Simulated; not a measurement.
Crystal: TiO2.

```
Ti O
1.0
     4.81270    0.00000    0.00000
     0.00000    4.87188    0.00000
    -0.86289    0.00000    4.96659
Ti O
4 8
Direct
  0.27744 0.05281 0.21315
  0.72256 0.55281 0.28685
  0.72256 0.94719 0.78685
  0.27744 0.44719 0.71315
  0.06384 0.17697 0.85156
  0.93616 0.67697 0.64844
  0.93616 0.82303 0.14844
  0.06384 0.32303 0.35156
  0.44536 0.75763 0.46677
  0.55464 0.25763 0.03323
  0.55464 0.24237 0.53323
  0.44536 0.74237 0.96677
```

The cell comes from a database or a generator and needn't be the stable form of this composition.

Base run:

| Item | Value |
| --- | --- |
| Program | unnamed code |
| Functional | PBEsol |
| Potentials or basis | built-in PAW |
| Cutoff | 420 eV |
| Density cutoff | 1680 eV |
| k mesh | 6 × 6 × 6 |
| Occupations | fermi-dirac, width 0.05 eV |
| Spin | no spin polarisation |
| Hubbard terms | Ti d U = 3 eV |

Its results: band gap on the k mesh 2.58 eV, indirect (least direct gap 2.65 eV); pressure -0.8 GPa; largest force 0.155 eV/Å.

Task: After a change of settings the same cell gave: band gap on the k mesh 2.26 eV, indirect (least direct gap 2.33 eV); pressure -3.8 GPa; largest force 0.147 eV/Å. Which change was it?
A. functional from PBEsol to BLYP; hubbard terms from Ti d U = 3 eV to none; hubbard projectors from ortho-atomic (the default) to none
B. hubbard terms from Ti d U = 3 eV to none; hubbard projectors from ortho-atomic (the default) to none
C. functional from PBEsol to LDA
D. functional from PBEsol to LDA; hubbard terms from Ti d U = 3 eV to Ti d U = 1 eV

Result: B.

The U term pushes filled and empty states of the shell apart.

Caveats: the PAW data sets come from PBE, with cores solved anew for the run's functional, which leaves a small shift of forces and pressure.

Not every run made on this cell is shown here.

Time and hardware: 11 timed runs behind this (inputs of 12 atoms) took 15 to 49 s of wall time each (median 30 s), on 4 threads of various Arm Neoverse and Intel Xeon processors. Among them: PBEsol+U band structure, 15 s; PBEsol band structure, 23 s; BLYP band structure, 24 s; LDA+U band structure (7 runs), 28 to 37 s each. Launch command: `dft run input.yaml --threads 4 --pin off --max-ram 11264MiB --backend cpu --events-out ev --progress --plain --runs-dir out`. This isn't a like-for-like benchmark. The hosts were shared, and the program was a development build.
